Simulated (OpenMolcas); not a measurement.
# Eu³⁺ among point charges: CASSCF levels and susceptibility, part 2 of 2

How does a field of 3 point charges split the states of Eu³⁺, and what χT follows?

OpenMolcas 26.06; ANO-RCC-VDZP, DKH2, active space 6 electrons in 7 orbitals (4f), orbitals: highest spin of each parity. Surroundings: 3 point charges of -0.5 e arranged as a planar triangle (D3h), 2.43 Å from the ion. Earlier steps stand in the parts before.

## 6. State interaction with spin-orbit coupling

File a.inp:

```
&RASSI
NrOfJobIphs=2 7 77
1 2 3 4 5 6 7
1 2 3 4 5 6 7 8 9 10 11 12 13 14 15 16 17 18 19 20 21 22 23 24 25 26 27
28 29 30 31 32 33 34 35 36 37 38 39 40 41 42 43 44 45 46 47 48 49 50 51
52 53 54 55 56 57 58 59 60 61 62 63 64 65 66 67 68 69 70 71 72 73 74 75
76 77
IphNames
JOB001
JOB002
EJob
SpinOrbit
DIPRint=1.0
SOCoupling=1000.0
Subsets=2
Property=9
'ANGMOM' 1 'ANGMOM' 2 'ANGMOM' 3 'MLTPL  1' 1 'MLTPL  1' 2 'MLTPL  1' 3
'AMFI' 1 'AMFI' 2 'AMFI' 3
SOProperty=3
'ANGMOM' 1 'ANGMOM' 2 'ANGMOM' 3
```

Command:

```
$ OMP_NUM_THREADS=1 MOLCAS_MEM=2252 MOLCAS_PROJECT=a pymolcas a.inp > a.log
```

Output:

```text
SPIN-FREE ENERGIES:
  (Shifted by EMIN (a.u.) =     -10834.5084400504)

 SF State       Relative EMIN(au)   Rel lowest level(eV)    D:o, cm**(-1)      L_eff

     1             0.0000000000        0.0000000000              0.0000         3.0
     2             0.0000859813        0.0023396701             18.8707         3.0
     3             0.0015758692        0.0428815843            345.8633         3.0
     4             0.0015758692        0.0428815843            345.8633         3.0
     5             0.0022721147        0.0618273909            498.6715         3.0
     6             0.0022721147        0.0618273909            498.6715         3.0
     7             0.0025149121        0.0684342445            551.9594         3.0
     8             0.1117947360        3.0420897414          24536.1085         2.0
     9             0.1117947360        3.0420897414          24536.1085         2.0
    10             0.1121549120        3.0518906302          24615.1580         2.0
    11             0.1121549120        3.0518906302          24615.1580         2.0
    12             0.1123201870        3.0563879909          24651.4316         2.0
    13             0.1278624705        3.4793150718          28062.5686         8.0
    14             0.1278624705        3.4793150718          28062.5686         8.0
    15             0.1278667894        3.4794325944          28063.5165         8.0
    16             0.1278667894        3.4794325944          28063.5165         8.0
    17             0.1278679343        3.4794637500          28063.7678         8.0
    18             0.1278995746        3.4803247255          28070.7120         8.0
    19             0.1279022647        3.4803979251          28071.3024         8.0
    20             0.1279084235        3.4805655158          28072.6541         8.0
    21             0.1279084235        3.4805655158          28072.6541         8.0
    22             0.1279128696        3.4806865008          28073.6299         8.0
    23             0.1279199801        3.4808799883          28075.1905         8.0
    24             0.1279199801        3.4808799883          28075.1905         8.0
    25             0.1279324305        3.4812187796          28077.9230         8.0
    26             0.1280310750        3.4839030341          28099.5730         8.0
    27             0.1280310750        3.4839030341          28099.5730         8.0
    28             0.1282753080        3.4905489522          28153.1759         8.0
    29             0.1282753080        3.4905489522          28153.1759         8.0
    30             0.1330816535        3.6213362763          29208.0468         4.0
    31             0.1330816535        3.6213362763          29208.0468         4.0
    32             0.1336126720        3.6357860244          29324.5919         4.0
    33             0.1336338379        3.6363619792          29329.2373         4.0
    34             0.1339681396        3.6454587910          29402.6081         4.0
    35             0.1339681396        3.6454587910          29402.6081         4.0
    36             0.1341343070        3.6499804354          29439.0776         4.0
    37             0.1341343070        3.6499804354          29439.0776         4.0
    38             0.1341813908        3.6512616529          29449.4113         4.0
    39             0.1540440065        4.1917509604          33808.7515         5.0
    40             0.1540440065        4.1917509604          33808.7515         5.0
Eigenvalues of complex Hamiltonian:
   -----------------------------------
  (Shifted by EMIN (a.u.) =     -10834.5084400504)

 SO State       Relative EMIN(au)   Rel lowest level(eV)    D:o, cm**(-1)     J-value

     1            -0.0164253492        0.0000000000              0.0000         0.2
     2            -0.0155445330        0.0239682307            193.3168         1.0
     3            -0.0143367139        0.0568346607            458.4025         0.7
     4            -0.0143367140        0.0568346592            458.4024         0.7
     5            -0.0119628251        0.1214314674            979.4108         2.0
     6            -0.0118448367        0.1246420957           1005.3063         1.8
     7            -0.0118448366        0.1246420971           1005.3063         1.8
     8            -0.0113613451        0.1377985705           1111.4204         1.1
     9            -0.0113613452        0.1377985695           1111.4204         1.1
    10            -0.0077830588        0.2351687028           1896.7635         3.0
    11            -0.0077547361        0.2359394021           1902.9796         2.8
    12            -0.0077547361        0.2359394018           1902.9796         2.8
    13            -0.0076842063        0.2378586146           1918.4591         2.4
    14            -0.0076842063        0.2378586150           1918.4591         2.4
    15            -0.0075853963        0.2405473721           1940.1454         1.4
    16            -0.0075598319        0.2412430146           1945.7561         1.4
    17            -0.0032609582        0.3582213289           2889.2499         1.6
    18            -0.0032609582        0.3582213289           2889.2499         1.6
    19            -0.0030813918        0.3631075793           2928.6601         2.8
    20            -0.0030460178        0.3640701536           2936.4238         2.8
    21            -0.0029397740        0.3669611967           2959.7417         3.5
    22            -0.0029397739        0.3669611976           2959.7417         3.5
    23            -0.0028514640        0.3693642321           2979.1234         3.9
    24            -0.0028514640        0.3693642320           2979.1234         3.9
    25            -0.0028187161        0.3702553476           2986.3108         4.0
    26             0.0013904172        0.4847916994           3910.1088         1.8
    27             0.0013904172        0.4847916994           3910.1088         1.8
    28             0.0018871581        0.4983087080           4019.1308         3.3
    29             0.0018871581        0.4983087080           4019.1308         3.3
    30             0.0022394737        0.5078957047           4096.4551         4.1
    31             0.0022599463        0.5084527926           4100.9483         4.1
    32             0.0024800618        0.5144424399           4149.2581         4.6
    33             0.0024800618        0.5144424400           4149.2581         4.6
    34             0.0026062960        0.5178774481           4176.9633         4.9
    35             0.0026062959        0.5178774469           4176.9633         4.9
    36             0.0026464637        0.5189704670           4185.7791         5.0
    37             0.0063607243        0.6200406476           5000.9651         2.0
    38             0.0063607285        0.6200407603           5000.9660         2.0
    39             0.0072216067        0.6434664515           5189.9069         3.6
    40             0.0072216067        0.6434664515           5189.9069         3.6
    41             0.0077862363        0.6588308044           5313.8288         4.6
Weights of the five most important spin-orbit-free states for each spin-orbit state.

 SO State  Total energy (au)           Spin-free states, spin, and weights
 -------------------------------------------------------------------------------------------------------
    1        -0.016425       1 3.0  0.2354    2 3.0  0.2336    3 3.0  0.1233    4 3.0  0.1233    5 3.0  0.0837
    2        -0.015545       1 3.0  0.3581    2 3.0  0.3552    3 3.0  0.1041    4 3.0  0.1041    5 3.0  0.0206
    3        -0.014337       6 3.0  0.2363    4 3.0  0.1465    3 3.0  0.1464    7 3.0  0.1434    1 3.0  0.1180
    4        -0.014337       5 3.0  0.2363    3 3.0  0.1465    4 3.0  0.1464    7 3.0  0.1434    1 3.0  0.1180
    5        -0.011963       7 3.0  0.2203    1 3.0  0.2095    2 3.0  0.2075    5 3.0  0.1525    6 3.0  0.1525
    6        -0.011845       3 3.0  0.2002    4 3.0  0.1999    1 3.0  0.1491    2 3.0  0.1474    6 3.0  0.1060
    7        -0.011845       4 3.0  0.2002    3 3.0  0.1999    1 3.0  0.1491    2 3.0  0.1474    5 3.0  0.1060
    8        -0.011361       4 3.0  0.2789    7 3.0  0.1552    6 3.0  0.1522    5 3.0  0.1521    1 3.0  0.1181
    9        -0.011361       3 3.0  0.2789    7 3.0  0.1552    5 3.0  0.1522    6 3.0  0.1521    1 3.0  0.1181
   10        -0.007783       3 3.0  0.2121    4 3.0  0.2121    5 3.0  0.1587    6 3.0  0.1587    1 3.0  0.1207
   11        -0.007755       6 3.0  0.2133    4 3.0  0.1769    3 3.0  0.1763    7 3.0  0.1471    1 3.0  0.1349
   12        -0.007755       5 3.0  0.2133    3 3.0  0.1769    4 3.0  0.1763    7 3.0  0.1471    1 3.0  0.1349
```

These steps took 68 s in all on 1 thread of Arm Neoverse V1, shared host.

States without spin-orbit coupling:

```csv
state,degeneracy,E (cm-1),free-ion L (%)
7A1,1,0,F (100)
7A2,1,19,F (100)
7E,2,346,F (100)
7E,2,499,F (100)
7A2,1,552,F (100)
5E,2,24536,D (100)
5E,2,24615,D (100)
5A1,1,24651,D (100)
5E,2,28063,L (100)
quintet,3,28064,L (100)
5A2,1,28071,L (100)
5A1,1,28071,L (100)
5E,2,28073,L (100)
5A2,1,28074,L (100)
5E,2,28075,L (100)
5A1,1,28078,L (100)
5E,2,28100,L (100)
5E,2,28153,L (100)
5E,2,29208,G (100)
5A1,1,29325,G (100)
5A2,1,29329,G (100)
5E,2,29403,G (100)
5E,2,29439,G (100)
5A1,1,29449,G (100)
```

With spin-orbit coupling:

```json
{"E (cm-1)": "0.0", "Degeneracy": "1", "Label": "A1", "2S+1": "7", "J": "0.25", "abs mJ (%)": "0 (100)", "g": ""}
{"E (cm-1)": "193.3", "Degeneracy": "1", "Label": "A2", "2S+1": "7", "J": "1.04", "abs mJ (%)": "0 (100)", "g": ""}
{"E (cm-1)": "458.4", "Degeneracy": "2", "Label": "E", "2S+1": "7", "J": "1.08", "abs mJ (%)": "1 (100)", "g": "0.00 0.00 1.78"}
{"E (cm-1)": "979.4", "Degeneracy": "1", "Label": "A1", "2S+1": "7", "J": "1.95", "abs mJ (%)": "0 (100)", "g": ""}
{"E (cm-1)": "1005", "Degeneracy": "2", "Label": "E", "2S+1": "7", "J": "1.99", "abs mJ (%)": "1 (100)", "g": "0.00 0.00 3.57"}
{"E (cm-1)": "1111", "Degeneracy": "2", "Label": "E", "2S+1": "7", "J": "2.05", "abs mJ (%)": "2 (100)", "g": "0.00 0.00 5.08"}
{"E (cm-1)": "1897", "Degeneracy": "1", "Label": "A2", "2S+1": "7", "J": "2.99", "abs mJ (%)": "0 (100)", "g": ""}
{"E (cm-1)": "1903", "Degeneracy": "2", "Label": "E", "2S+1": "7", "J": "2.99", "abs mJ (%)": "1 (100)", "g": "0.00 0.00 3.20"}
{"E (cm-1)": "1918", "Degeneracy": "2", "Label": "E", "2S+1": "7", "J": "3.00", "abs mJ (%)": "2 (100)", "g": "0.00 0.00 6.19"}
{"E (cm-1)": "1940", "Degeneracy": "1", "Label": "A2", "2S+1": "7", "J": "3.04", "abs mJ (%)": "3 (100)", "g": ""}
{"E (cm-1)": "1946", "Degeneracy": "1", "Label": "A1", "2S+1": "7", "J": "3.04", "abs mJ (%)": "3 (100)", "g": ""}
{"E (cm-1)": "2889", "Degeneracy": "2", "Label": "E", "2S+1": "7", "J": "4.03", "abs mJ (%)": "4 (100)", "g": "0.00 0.00 11.46"}
{"E (cm-1)": "2929", "Degeneracy": "1", "Label": "A2", "2S+1": "7", "J": "4.00", "abs mJ (%)": "3 (100)", "g": ""}
{"E (cm-1)": "2936", "Degeneracy": "1", "Label": "A1", "2S+1": "7", "J": "4.00", "abs mJ (%)": "3 (100)", "g": ""}
{"E (cm-1)": "2960", "Degeneracy": "2", "Label": "E", "2S+1": "7", "J": "3.99", "abs mJ (%)": "2 (100)", "g": "0.00 0.00 6.21"}
{"E (cm-1)": "2979", "Degeneracy": "2", "Label": "E", "2S+1": "7", "J": "3.99", "abs mJ (%)": "1 (100)", "g": "0.00 0.00 3.18"}
{"E (cm-1)": "2986", "Degeneracy": "1", "Label": "A1", "2S+1": "7", "J": "3.99", "abs mJ (%)": "0 (100)", "g": ""}
{"E (cm-1)": "3910", "Degeneracy": "2", "Label": "E", "2S+1": "7", "J": "5.02", "abs mJ (%)": "5 (100)", "g": "0.00 0.00 14.71"}
{"E (cm-1)": "4019", "Degeneracy": "2", "Label": "E", "2S+1": "7", "J": "4.99", "abs mJ (%)": "4 (100)", "g": "0.00 0.00 12.14"}
{"E (cm-1)": "4096", "Degeneracy": "1", "Label": "A2", "2S+1": "7", "J": "4.99", "abs mJ (%)": "3 (100)", "g": ""}
{"E (cm-1)": "4101", "Degeneracy": "1", "Label": "A1", "2S+1": "7", "J": "4.99", "abs mJ (%)": "3 (100)", "g": ""}
{"E (cm-1)": "4149", "Degeneracy": "2", "Label": "E", "2S+1": "7", "J": "4.99", "abs mJ (%)": "2 (100)", "g": "0.00 0.00 6.24"}
{"E (cm-1)": "4177", "Degeneracy": "2", "Label": "E", "2S+1": "7", "J": "5.00", "abs mJ (%)": "1 (100)", "g": "0.00 0.00 3.13"}
{"E (cm-1)": "4186", "Degeneracy": "1", "Label": "A2", "2S+1": "7", "J": "5.00", "abs mJ (%)": "0 (100)", "g": ""}
```

The table of states holds 24 of 53 computed; the rest, higher up, is left out. Labels of spin-orbit levels are those of the rotation subgroup (D3 for D3h). Principal g values are given for doublets only; a zero marks a field direction without first-order Zeeman splitting.

Powder χT (cm³ K/mol): 0.02 at 2 K, 0.04 at 5 K, 0.08 at 10 K, 0.15 at 20 K, 0.37 at 50 K, 0.71 at 100 K, 0.95 at 150 K, 1.14 at 200 K, 1.28 at 250 K, 1.39 at 300 K.

## 7. What came out

The summary covers parts 1 to 2.

| quantity | value |
| --- | --- |
| method | CASSCF |
| spin-free ground state | 7A1, 1-fold in its orbital part |
| first state of the same spin within the active space | 7A2 at 18.9 cm⁻¹ |
| lowest level | 1-fold A1 |
| next level | 193.3 cm⁻¹ |
| χT at 300 K | 1.39 cm³ K/mol |
| effective moment at 300 K | 3.33 μB |

The spin-free ground state (7A1) comes to 100 % from free-ion F terms and keeps the highest spin of the shell. The quintets, triplets rest on orbitals optimised for another spin in at least one step, which raises them against the optimised states. Not all states of the active space went into the spin-orbit step. High states of lower spin are left out of the spin-orbit mixing, and CASSCF puts spin-flip levels too high. Point charges carry no covalency, so the field is a model and not that of real ligands.
